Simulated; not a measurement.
# GeF₂ (triplet): PBE, r2SCAN, B97M-V, PBE0, B3LYP over vertical spin and charge gaps and displaced geometries, cc-pVDZ, part 2 of 3

Gaussian basis; cc-pVDZ, all electrons in the functionals. The steps go on from the part before.

**17. B97M-V, charge 0, quintet**

File in.yaml:

```yaml
crystal:
  periodic: [false, false, false]
  atoms:
    - {symbol: Ge, position_ang: [0.000000, -0.325890, 0.000000]}
    - {symbol: F, position_ang: [0.000000, 0.623017, -1.456249]}
    - {symbol: F, position_ang: [0.000000, 0.623017, 1.456249]}
basis:
  gaussian: {orbitals: cc-pVDZ}
magnetization: {spin_polarized: true, initial_magnetization: 4}
hamiltonian: {xc: {name: B97M-V}}
```

Command:

```bash
dft run in.yaml --threads 1 --pin off --events-out ev --progress --plain --max-ram 2393MiB
```

Log, cut to the lines that bear on the results:

```text
Functional definition: B97M-V
  name "B97M-V"
  cite "Mardirossian & Head-Gordon, J. Chem. Phys. 142, 074111 (2015) doi:10.1063/1.4907719"
  cite "Becke, J. Chem. Phys. 107, 8554 (1997) doi:10.1063/1.475007"
  cite "Vydrov & Van Voorhis, J. Chem. Phys. 133, 244103 (2010) doi:10.1063/1.3521275"
  # Of w^i u^j: cxij and so on, Table III.
[...]
  gx(w, u) = cx00 + cx01*u + cx02*u^2 + (cx10 + cx11*u)*w
[...]
  gos(w, u) = cos00 + cos01*u + cos03*u^3 + cos10*w + cos32*w^3*u^2
[...]
      + integral(e_c_pw_mod_opposite_spin*gos(b97_w_opposite, b97_u_opposite)) + vv10(b, c)
647 factors; their error is unknown
[...]
mean field -61927.93088798 eV, -2275.8094838741 hartree, gradient 2.1e-6 eV, S^2 6.004526; 17 other end points of the search recorded, 0 dependent functions left out
reference -61927.93093172 eV, -2275.8094854815 hartree; 27, 23 occupied and 28, 32 virtual orbitals, 647 factors
Total energy: -61927.93093172 eV, -2275.8094854815 hartree
```

It took 61 s on 1 thread of Arm Neoverse V2, shared host.

From the report: ⟨S²⟩ of the determinant 6.005 (pure quintet: 6.00).

From charge 0, triplet: +9.024 eV.

**18. B97M-V, displaced geometry v2**

File in.yaml:

```yaml
crystal:
  periodic: [false, false, false]
  atoms:
    - {symbol: Ge, position_ang: [0.043467, -0.323198, -0.002577]}
    - {symbol: F, position_ang: [-0.121407, 0.634083, -1.447232]}
    - {symbol: F, position_ang: [-0.044787, 0.601659, 1.457086]}
basis:
  gaussian: {orbitals: cc-pVDZ}
magnetization: {spin_polarized: true, initial_magnetization: 2}
hamiltonian: {xc: {name: B97M-V}}
```

The command is unchanged.

Log, cut to the lines that bear on the results:

```text
Functional definition: B97M-V
  name "B97M-V"
  cite "Mardirossian & Head-Gordon, J. Chem. Phys. 142, 074111 (2015) doi:10.1063/1.4907719"
  cite "Becke, J. Chem. Phys. 107, 8554 (1997) doi:10.1063/1.475007"
  cite "Vydrov & Van Voorhis, J. Chem. Phys. 133, 244103 (2010) doi:10.1063/1.3521275"
  # Of w^i u^j: cxij and so on, Table III.
[...]
  gx(w, u) = cx00 + cx01*u + cx02*u^2 + (cx10 + cx11*u)*w
[...]
  gos(w, u) = cos00 + cos01*u + cos03*u^3 + cos10*w + cos32*w^3*u^2
[...]
      + integral(e_c_pw_mod_opposite_spin*gos(b97_w_opposite, b97_u_opposite)) + vv10(b, c)
647 factors; their error is unknown
[...]
mean field -61936.94900011 eV, -2276.1408933822 hartree, gradient 6.2e-5 eV, S^2 2.002350; 0 other end points of the search recorded, 0 dependent functions left out
reference -61936.94903989 eV, -2276.1408948439 hartree; 26, 24 occupied and 29, 31 virtual orbitals, 647 factors
Total energy: -61936.94903989 eV, -2276.1408948439 hartree
```

It took 7 s on 1 thread of Arm Neoverse V2, shared host.

From the report: ⟨S²⟩ of the determinant 2.002 (pure triplet: 2.00).

From charge 0, triplet: +0.006 eV.

**19. PBE0, charge 0, triplet**

File in.yaml:

```yaml
crystal:
  periodic: [false, false, false]
  atoms:
    - {symbol: Ge, position_ang: [0.000000, -0.325890, 0.000000]}
    - {symbol: F, position_ang: [0.000000, 0.623017, -1.456249]}
    - {symbol: F, position_ang: [0.000000, 0.623017, 1.456249]}
basis:
  gaussian: {orbitals: cc-pVDZ}
magnetization: {spin_polarized: true, initial_magnetization: 2}
hamiltonian: {xc: {name: PBE0}}
output: {forces: true, orbitals: {seedname: orbitals}}
```

Launched as before.

Log:

```text
Functional definition: PBE0
  name "PBE0"
  cite "Adamo & Barone, J. Chem. Phys. 110, 6158 (1999) doi:10.1063/1.478522"
  cite "Perdew, Burke & Ernzerhof, Phys. Rev. Lett. 77, 3865 (1996) doi:10.1103/PhysRevLett.77.3865"
  parent pbe
  parameter a = 0.25
  parameter kappa = 0.804
  parameter beta = 0.06672455060314922
  exchange = (1 - a)*pbe_x(kappa = kappa, mu = beta*pi^2/3) + a*exact_x
  correlation = pbe_c(beta = beta)
591 factors; integrals over basis functions are off by at most 5.3e-4 eV
mean field evaluation 1: about -61934.7969 eV, gradient 2.7e1 eV
mean field evaluation 2: about -61928.3235 eV, gradient 5.2e1 eV
mean field evaluation 4: about -61937.3410 eV, gradient 2.3e-1 eV
mean field evaluation 8: about -61937.3637 eV, gradient 8.6e-3 eV
mean field evaluation 16: about -61937.3637 eV, gradient 7.1e-5 eV
mean field -61937.36369214 eV, -2276.1561330331 hartree, gradient 6.1e-5 eV, S^2 2.003157; 0 other end points of the search recorded, 0 dependent functions left out
the calculation of the forces begins
reference -61937.36371296 eV, -2276.1561337984 hartree; 26, 24 occupied and 29, 31 virtual orbitals, 591 factors
Total energy: -61937.36371296 eV, -2276.1561337984 hartree
Atom 0 at     0.000000    -0.325890     0.000000 Å, force    -0.000000    -0.723576    -0.000000 eV/Å
Atom 1 at     0.000000     0.623017    -1.456249 Å, force     0.000000     0.361788    -0.634359 eV/Å
Atom 2 at     0.000000     0.623017     1.456249 Å, force    -0.000000     0.361788     0.634359 eV/Å
Dipole moment:    -0.000000    -0.414696     0.000000 e Å
```

Wall time 2.4 s (1 thread of Arm Neoverse V2, shared host).

From the report: ⟨S²⟩ of the determinant 2.003 (pure triplet: 2.00).

**20. PBE0, charge 0, singlet**

Edit in.yaml of step 19 so:

```diff
@@ -8,3 +8,2 @@
   gaussian: {orbitals: cc-pVDZ}
-magnetization: {spin_polarized: true, initial_magnetization: 2}
 hamiltonian: {xc: {name: PBE0}}
```

Launched as before.

Log, cut to the lines that bear on the results:

```text
Functional definition: PBE0
  name "PBE0"
  cite "Adamo & Barone, J. Chem. Phys. 110, 6158 (1999) doi:10.1063/1.478522"
  cite "Perdew, Burke & Ernzerhof, Phys. Rev. Lett. 77, 3865 (1996) doi:10.1103/PhysRevLett.77.3865"
  parent pbe
[...]
591 factors; integrals over basis functions are off by at most 5.3e-4 eV
[...]
reference -61940.59482942 eV, -2276.2748751380 hartree; 25, 25 occupied and 30, 30 virtual orbitals, 591 factors
Total energy: -61940.59482942 eV, -2276.2748751380 hartree
Atom 0 at     0.000000    -0.325890     0.000000 Å, force     0.000000    -2.249490    -0.000000 eV/Å
Atom 1 at     0.000000     0.623017    -1.456249 Å, force     0.000000     1.124745    -0.377100 eV/Å
Atom 2 at     0.000000     0.623017     1.456249 Å, force    -0.000000     1.124745     0.377100 eV/Å
Dipole moment:    -0.000000    -0.304111    -0.000000 e Å
```

Run time: 1.5 s. Hardware: 1 thread of Arm Neoverse V2, shared host.

From charge 0, triplet: -3.231 eV.

**21. PBE0, charge 0, quintet**

Edit in.yaml of step 20 so:

```diff
@@ -8,3 +8,4 @@
   gaussian: {orbitals: cc-pVDZ}
+magnetization: {spin_polarized: true, initial_magnetization: 4}
 hamiltonian: {xc: {name: PBE0}}
-output: {forces: true, orbitals: {seedname: orbitals}}
+output: {orbitals: {seedname: orbitals}}
```

Launched as before.

Log, cut to the lines that bear on the results:

```text
Functional definition: PBE0
  name "PBE0"
  cite "Adamo & Barone, J. Chem. Phys. 110, 6158 (1999) doi:10.1063/1.478522"
  cite "Perdew, Burke & Ernzerhof, Phys. Rev. Lett. 77, 3865 (1996) doi:10.1103/PhysRevLett.77.3865"
  parent pbe
[...]
591 factors; integrals over basis functions are off by at most 5.3e-4 eV
[...]
mean field -61928.25911616 eV, -2275.8215460372 hartree, gradient 1.7e-6 eV, S^2 6.005351; 3 other end points of the search recorded, 0 dependent functions left out
reference -61928.25913906 eV, -2275.8215468789 hartree; 27, 23 occupied and 28, 32 virtual orbitals, 591 factors
Total energy: -61928.25913906 eV, -2275.8215468789 hartree
```

Wall time 4.2 s (1 thread of Arm Neoverse V2, shared host).

From the report: ⟨S²⟩ of the determinant 6.005 (pure quintet: 6.00).

From charge 0, triplet: +9.105 eV.

**22. PBE0, charge 1, doublet**

Edit in.yaml of step 21 so:

```diff
@@ -8,3 +8,4 @@
   gaussian: {orbitals: cc-pVDZ}
-magnetization: {spin_polarized: true, initial_magnetization: 4}
+total_charge: 1
+magnetization: {spin_polarized: true, initial_magnetization: 1}
 hamiltonian: {xc: {name: PBE0}}
```

Launched as before.

Log, cut to the lines that bear on the results:

```text
Functional definition: PBE0
  name "PBE0"
  cite "Adamo & Barone, J. Chem. Phys. 110, 6158 (1999) doi:10.1063/1.478522"
  cite "Perdew, Burke & Ernzerhof, Phys. Rev. Lett. 77, 3865 (1996) doi:10.1103/PhysRevLett.77.3865"
  parent pbe
[...]
589 factors; integrals over basis functions are off by at most 5.7e-4 eV
[...]
mean field -61929.53457968 eV, -2275.8684184571 hartree, gradient 7.0e-5 eV, S^2 0.756365; 0 other end points of the search recorded, 0 dependent functions left out
reference -61929.53459796 eV, -2275.8684191290 hartree; 25, 24 occupied and 30, 31 virtual orbitals, 589 factors
Total energy: -61929.53459796 eV, -2275.8684191290 hartree
```

Wall time 2.1 s (1 thread of Arm Neoverse V2, shared host).

From the report: ⟨S²⟩ of the determinant 0.756 (pure doublet: 0.75).

From charge 0, triplet: +7.829 eV.

Orbitals, density, ELF and potential are computed afterwards from the orbital file.

Frontier orbitals at PBE0/cc-pVDZ (alpha spin), with the share of their density that lies nearest to each atom:

```csv
orbital,energy (eV),lies on
HOMO-1,-19.28,"F2, F3 about 49 % each"
HOMO,-17.53,"Ge1 59 %; F2, F3 about 21 % each"
LUMO,-10.37,"Ge1 79 %; F2, F3 about 10 % each"
```

ELF in a plane through or near 3 of the atoms.

Ten even steps from '0' (0.00) to '9' (0.95):
```
0000000000000000000000000000
0000000000000000000000000000
0000000000000000000000000000
0000000000000000000000000000
0000000000000000000000000000
0000000133321000233310000000
0000002467652002567642000000
0000014688873113688864100000
0000136864784114774786310000
0000147874772112676797410000
0000136888731442478886310000
0000024676413674246764200000
0000001222323663222221000000
0000000001332332331000000000
0000000001454334541000000000
0000000002588888852000000000
0000000002589999852000000000
0000000000257887520000000000
0000000000000110000000000000
0000000000000000000000000000
```
The map spans 8.1 Å across and 6.5 Å up, centred on the molecule. Atoms in the plane (x, y in Å): Ge1 (0.0, -0.6), F2 (-1.5, 0.3), F3 (1.5, 0.3).

log10 of the density (e/Å³) in the same plane.

Ten even steps from ' ' (-4.0) to '@' (1.7):
```
                                                        
                                                        
                                                        
              ..........        ..........              
          ..::::------::::....::::------::::..          
        ..----==++++++====----====++++++==----..        
      ..::--==++******++++====++++******++====::..      
      ::--==++**######**++++++++**######**++==--..      
      ::==++**##%%@@%%##********##%%@@%%##**++==::      
      ::==++**##%%@@%%##********##%%@@%%##**++==::      
      ::--==**####%%######%%%%######%%%%##**++--::      
      ..--==++**********%%@@@@%%****##****++==--..      
        ::--====++++****%%@@@@%%****++++====--::        
        ..::----==++++**##%%%%##**++++==----::..        
          ..::::--==++++********++++==--::::..          
            ..::::--====++++++++====--::::..            
              ..::::--============--::::..              
              ....::::------------::::....              
                  ....::::::::::::....                  
                    ................                    
```
The map spans 8.1 Å across and 6.5 Å up, centred on the molecule. Atoms in the plane (x, y in Å): Ge1 (0.0, -0.6), F2 (-1.5, 0.3), F3 (1.5, 0.3).

On the surface of density 0.002 e/bohr³ the electrostatic potential runs from 4.07 V near F2 to 9.81 V near Ge1.

The spin density lies nearest to Ge1 58 %; F2, F3 about 21 % each.

**23. PBE0, charge 1, quartet**

Edit in.yaml of step 22 so:

```diff
@@ -9,3 +9,3 @@
 total_charge: 1
-magnetization: {spin_polarized: true, initial_magnetization: 1}
+magnetization: {spin_polarized: true, initial_magnetization: 3}
 hamiltonian: {xc: {name: PBE0}}
```

Same command.

Log, cut to the lines that bear on the results:

```text
Functional definition: PBE0
  name "PBE0"
  cite "Adamo & Barone, J. Chem. Phys. 110, 6158 (1999) doi:10.1063/1.478522"
  cite "Perdew, Burke & Ernzerhof, Phys. Rev. Lett. 77, 3865 (1996) doi:10.1103/PhysRevLett.77.3865"
  parent pbe
[...]
589 factors; integrals over basis functions are off by at most 5.7e-4 eV
[...]
mean field -61922.89903824 eV, -2275.6245668068 hartree, gradient 3.2e-6 eV, S^2 3.755464; 4 other end points of the search recorded, 0 dependent functions left out
reference -61922.89905907 eV, -2275.6245675723 hartree; 26, 23 occupied and 29, 32 virtual orbitals, 589 factors
Total energy: -61922.89905907 eV, -2275.6245675723 hartree
```

It took 9.5 s on 1 thread of Arm Neoverse V2, shared host.

From the report: ⟨S²⟩ of the determinant 3.755 (pure quartet: 3.75).

From charge 0, triplet: +14.465 eV.

**24. PBE0, displaced geometry v1**

File in.yaml:

```yaml
crystal:
  periodic: [false, false, false]
  atoms:
    - {symbol: Ge, position_ang: [-0.007950, -0.330531, 0.011148]}
    - {symbol: F, position_ang: [-0.008783, 0.602234, -1.456254]}
    - {symbol: F, position_ang: [0.039181, 0.661544, 1.413631]}
basis:
  gaussian: {orbitals: cc-pVDZ}
magnetization: {spin_polarized: true, initial_magnetization: 2}
hamiltonian: {xc: {name: PBE0}}
output: {forces: true, orbitals: {seedname: orbitals}}
```

The command is unchanged.

Log:

```text
Functional definition: PBE0
  name "PBE0"
  cite "Adamo & Barone, J. Chem. Phys. 110, 6158 (1999) doi:10.1063/1.478522"
  cite "Perdew, Burke & Ernzerhof, Phys. Rev. Lett. 77, 3865 (1996) doi:10.1103/PhysRevLett.77.3865"
  parent pbe
  parameter a = 0.25
  parameter kappa = 0.804
  parameter beta = 0.06672455060314922
  exchange = (1 - a)*pbe_x(kappa = kappa, mu = beta*pi^2/3) + a*exact_x
  correlation = pbe_c(beta = beta)
590 factors; integrals over basis functions are off by at most 6.1e-4 eV
mean field evaluation 1: about -61934.7856 eV, gradient 2.7e1 eV
mean field evaluation 2: about -61928.4636 eV, gradient 5.1e1 eV
mean field evaluation 4: about -61937.3145 eV, gradient 1.1e0 eV
mean field evaluation 8: about -61937.3410 eV, gradient 3.4e-2 eV
mean field evaluation 16: about -61937.3410 eV, gradient 1.7e-5 eV
mean field -61937.34101813 eV, -2276.1552997788 hartree, gradient 1.7e-5 eV, S^2 2.003010; 0 other end points of the search recorded, 0 dependent functions left out
the calculation of the forces begins
reference -61937.34103903 eV, -2276.1553005466 hartree; 26, 24 occupied and 29, 31 virtual orbitals, 590 factors
Total energy: -61937.34103903 eV, -2276.1553005466 hartree
Atom 0 at    -0.007950    -0.330531     0.011148 Å, force    -0.032721    -1.009529    -0.486710 eV/Å
Atom 1 at    -0.008783     0.602234    -1.456254 Å, force    -0.002908     0.311614    -0.652488 eV/Å
Atom 2 at     0.039181     0.661544     1.413631 Å, force     0.035628     0.697915     1.139198 eV/Å
Dipole moment:    -0.009998    -0.421727     0.023191 e Å
```

It took 2.5 s on 1 thread of Arm Neoverse V2, shared host.

From the report: ⟨S²⟩ of the determinant 2.003 (pure triplet: 2.00).

From charge 0, triplet: +0.023 eV.

**25. PBE0, displaced geometry v2**

File in.yaml:

```yaml
crystal:
  periodic: [false, false, false]
  atoms:
    - {symbol: Ge, position_ang: [0.043467, -0.323198, -0.002577]}
    - {symbol: F, position_ang: [-0.121407, 0.634083, -1.447232]}
    - {symbol: F, position_ang: [-0.044787, 0.601659, 1.457086]}
basis:
  gaussian: {orbitals: cc-pVDZ}
magnetization: {spin_polarized: true, initial_magnetization: 2}
hamiltonian: {xc: {name: PBE0}}
output: {forces: true, orbitals: {seedname: orbitals}}
```

Same command.

Log:

```text
Functional definition: PBE0
  name "PBE0"
  cite "Adamo & Barone, J. Chem. Phys. 110, 6158 (1999) doi:10.1063/1.478522"
  cite "Perdew, Burke & Ernzerhof, Phys. Rev. Lett. 77, 3865 (1996) doi:10.1103/PhysRevLett.77.3865"
  parent pbe
  parameter a = 0.25
  parameter kappa = 0.804
  parameter beta = 0.06672455060314922
  exchange = (1 - a)*pbe_x(kappa = kappa, mu = beta*pi^2/3) + a*exact_x
  correlation = pbe_c(beta = beta)
590 factors; integrals over basis functions are off by at most 6.1e-4 eV
mean field evaluation 1: about -61934.7988 eV, gradient 2.7e1 eV
mean field evaluation 2: about -61928.3844 eV, gradient 5.2e1 eV
mean field evaluation 4: about -61937.3350 eV, gradient 6.5e-1 eV
mean field evaluation 8: about -61937.3587 eV, gradient 2.2e-2 eV
mean field evaluation 16: about -61937.3587 eV, gradient 4.0e-5 eV
mean field -61937.35868704 eV, -2276.1559490991 hartree, gradient 4.0e-5 eV, S^2 2.003120; 0 other end points of the search recorded, 0 dependent functions left out
the calculation of the forces begins
reference -61937.35870789 eV, -2276.1559498652 hartree; 26, 24 occupied and 29, 31 virtual orbitals, 590 factors
Total energy: -61937.35870789 eV, -2276.1559498652 hartree
Atom 0 at     0.043467    -0.323198    -0.002577 Å, force     0.100396    -0.795326    -0.270334 eV/Å
Atom 1 at    -0.121407     0.634083    -1.447232 Å, force    -0.057231     0.319976    -0.568150 eV/Å
Atom 2 at    -0.044787     0.601659     1.457086 Å, force    -0.043164     0.475351     0.838484 eV/Å
Dipole moment:     0.055351    -0.410696     0.001410 e Å
```

Run time: 2.4 s. Hardware: 1 thread of Arm Neoverse V2, shared host.

From the report: ⟨S²⟩ of the determinant 2.003 (pure triplet: 2.00).

From charge 0, triplet: +0.005 eV.

**26. B3LYP, charge 0, triplet**

File in.yaml:

```yaml
crystal:
  periodic: [false, false, false]
  atoms:
    - {symbol: Ge, position_ang: [0.000000, -0.325890, 0.000000]}
    - {symbol: F, position_ang: [0.000000, 0.623017, -1.456249]}
    - {symbol: F, position_ang: [0.000000, 0.623017, 1.456249]}
basis:
  gaussian: {orbitals: cc-pVDZ}
magnetization: {spin_polarized: true, initial_magnetization: 2}
hamiltonian: {xc: {name: B3LYP}}
```

Same command.

Log, cut to the lines that bear on the results:

```text
Functional definition: B3LYP
  name "B3LYP"
  cite "Stephens, Devlin, Chabalowski & Frisch, J. Phys. Chem. 98, 11623 (1994) doi:10.1021/j100096a001"
  cite "Becke, Phys. Rev. A 38, 3098 (1988) doi:10.1103/PhysRevA.38.3098"
  cite "Lee, Yang & Parr, Phys. Rev. B 37, 785 (1988) doi:10.1103/PhysRevB.37.785"
  cite "Vosko, Wilk & Nusair, Can. J. Phys. 58, 1200 (1980) doi:10.1139/p80-159"
[...]
591 factors; integrals over basis functions are off by at most 5.3e-4 eV
[...]
mean field -61950.71303585 eV, -2276.6467123659 hartree, gradient 9.6e-6 eV, S^2 2.002919; 0 other end points of the search recorded, 0 dependent functions left out
reference -61950.71320335 eV, -2276.6467185214 hartree; 26, 24 occupied and 29, 31 virtual orbitals, 591 factors
Total energy: -61950.71320335 eV, -2276.6467185214 hartree
```

Run time: 2 s. Hardware: 1 thread of Arm Neoverse V2, shared host.

From the report: ⟨S²⟩ of the determinant 2.003 (pure triplet: 2.00).

**27. B3LYP, charge 0, singlet**

Edit in.yaml of step 26 so:

```diff
@@ -8,3 +8,2 @@
   gaussian: {orbitals: cc-pVDZ}
-magnetization: {spin_polarized: true, initial_magnetization: 2}
 hamiltonian: {xc: {name: B3LYP}}
```

Launched as before.

Log, cut to the lines that bear on the results:

```text
Functional definition: B3LYP
  name "B3LYP"
  cite "Stephens, Devlin, Chabalowski & Frisch, J. Phys. Chem. 98, 11623 (1994) doi:10.1021/j100096a001"
  cite "Becke, Phys. Rev. A 38, 3098 (1988) doi:10.1103/PhysRevA.38.3098"
  cite "Lee, Yang & Parr, Phys. Rev. B 37, 785 (1988) doi:10.1103/PhysRevB.37.785"
  cite "Vosko, Wilk & Nusair, Can. J. Phys. 58, 1200 (1980) doi:10.1139/p80-159"
[...]
591 factors; integrals over basis functions are off by at most 5.3e-4 eV
[...]
mean field -61954.16127873 eV, -2276.7734329546 hartree, gradient 1.7e-5 eV, S^2 0.000000; 0 other end points of the search recorded, 0 dependent functions left out
reference -61954.16144027 eV, -2276.7734388910 hartree; 25, 25 occupied and 30, 30 virtual orbitals, 591 factors
Total energy: -61954.16144027 eV, -2276.7734388910 hartree
```

Run time: 1.2 s. Hardware: 1 thread of Arm Neoverse V2, shared host.

From charge 0, triplet: -3.448 eV.

**28. B3LYP, charge 0, quintet**

Edit in.yaml of step 27 so:

```diff
@@ -8,2 +8,3 @@
   gaussian: {orbitals: cc-pVDZ}
+magnetization: {spin_polarized: true, initial_magnetization: 4}
 hamiltonian: {xc: {name: B3LYP}}
```

The command is unchanged.

Log, cut to the lines that bear on the results:

```text
Functional definition: B3LYP
  name "B3LYP"
  cite "Stephens, Devlin, Chabalowski & Frisch, J. Phys. Chem. 98, 11623 (1994) doi:10.1021/j100096a001"
  cite "Becke, Phys. Rev. A 38, 3098 (1988) doi:10.1103/PhysRevA.38.3098"
  cite "Lee, Yang & Parr, Phys. Rev. B 37, 785 (1988) doi:10.1103/PhysRevB.37.785"
  cite "Vosko, Wilk & Nusair, Can. J. Phys. 58, 1200 (1980) doi:10.1139/p80-159"
[...]
591 factors; integrals over basis functions are off by at most 5.3e-4 eV
[...]
mean field -61941.54852870 eV, -2276.3099229403 hartree, gradient 5.0e-6 eV, S^2 6.005105; 3 other end points of the search recorded, 0 dependent functions left out
reference -61941.54870321 eV, -2276.3099293533 hartree; 27, 23 occupied and 28, 32 virtual orbitals, 591 factors
Total energy: -61941.54870321 eV, -2276.3099293533 hartree
```

It took 4 s on 1 thread of Arm Neoverse V2, shared host.

From the report: ⟨S²⟩ of the determinant 6.005 (pure quintet: 6.00).

From charge 0, triplet: +9.165 eV.

**29. B3LYP, charge 1, doublet**

Edit in.yaml of step 28 so:

```diff
@@ -8,3 +8,4 @@
   gaussian: {orbitals: cc-pVDZ}
-magnetization: {spin_polarized: true, initial_magnetization: 4}
+total_charge: 1
+magnetization: {spin_polarized: true, initial_magnetization: 1}
 hamiltonian: {xc: {name: B3LYP}}
```

Same command.

Log, cut to the lines that bear on the results:

```text
Functional definition: B3LYP
  name "B3LYP"
  cite "Stephens, Devlin, Chabalowski & Frisch, J. Phys. Chem. 98, 11623 (1994) doi:10.1021/j100096a001"
  cite "Becke, Phys. Rev. A 38, 3098 (1988) doi:10.1103/PhysRevA.38.3098"
  cite "Lee, Yang & Parr, Phys. Rev. B 37, 785 (1988) doi:10.1103/PhysRevB.37.785"
  cite "Vosko, Wilk & Nusair, Can. J. Phys. 58, 1200 (1980) doi:10.1139/p80-159"
[...]
589 factors; integrals over basis functions are off by at most 5.7e-4 eV
[...]
mean field -61943.01443631 eV, -2276.3637940512 hartree, gradient 5.5e-5 eV, S^2 0.755166; 0 other end points of the search recorded, 0 dependent functions left out
reference -61943.01459234 eV, -2276.3637997851 hartree; 25, 24 occupied and 30, 31 virtual orbitals, 589 factors
Total energy: -61943.01459234 eV, -2276.3637997851 hartree
```

It took 2 s on 1 thread of Arm Neoverse V2, shared host.

From the report: ⟨S²⟩ of the determinant 0.755 (pure doublet: 0.75).

From charge 0, triplet: +7.699 eV.

(Part 2 of 3 ends here.)
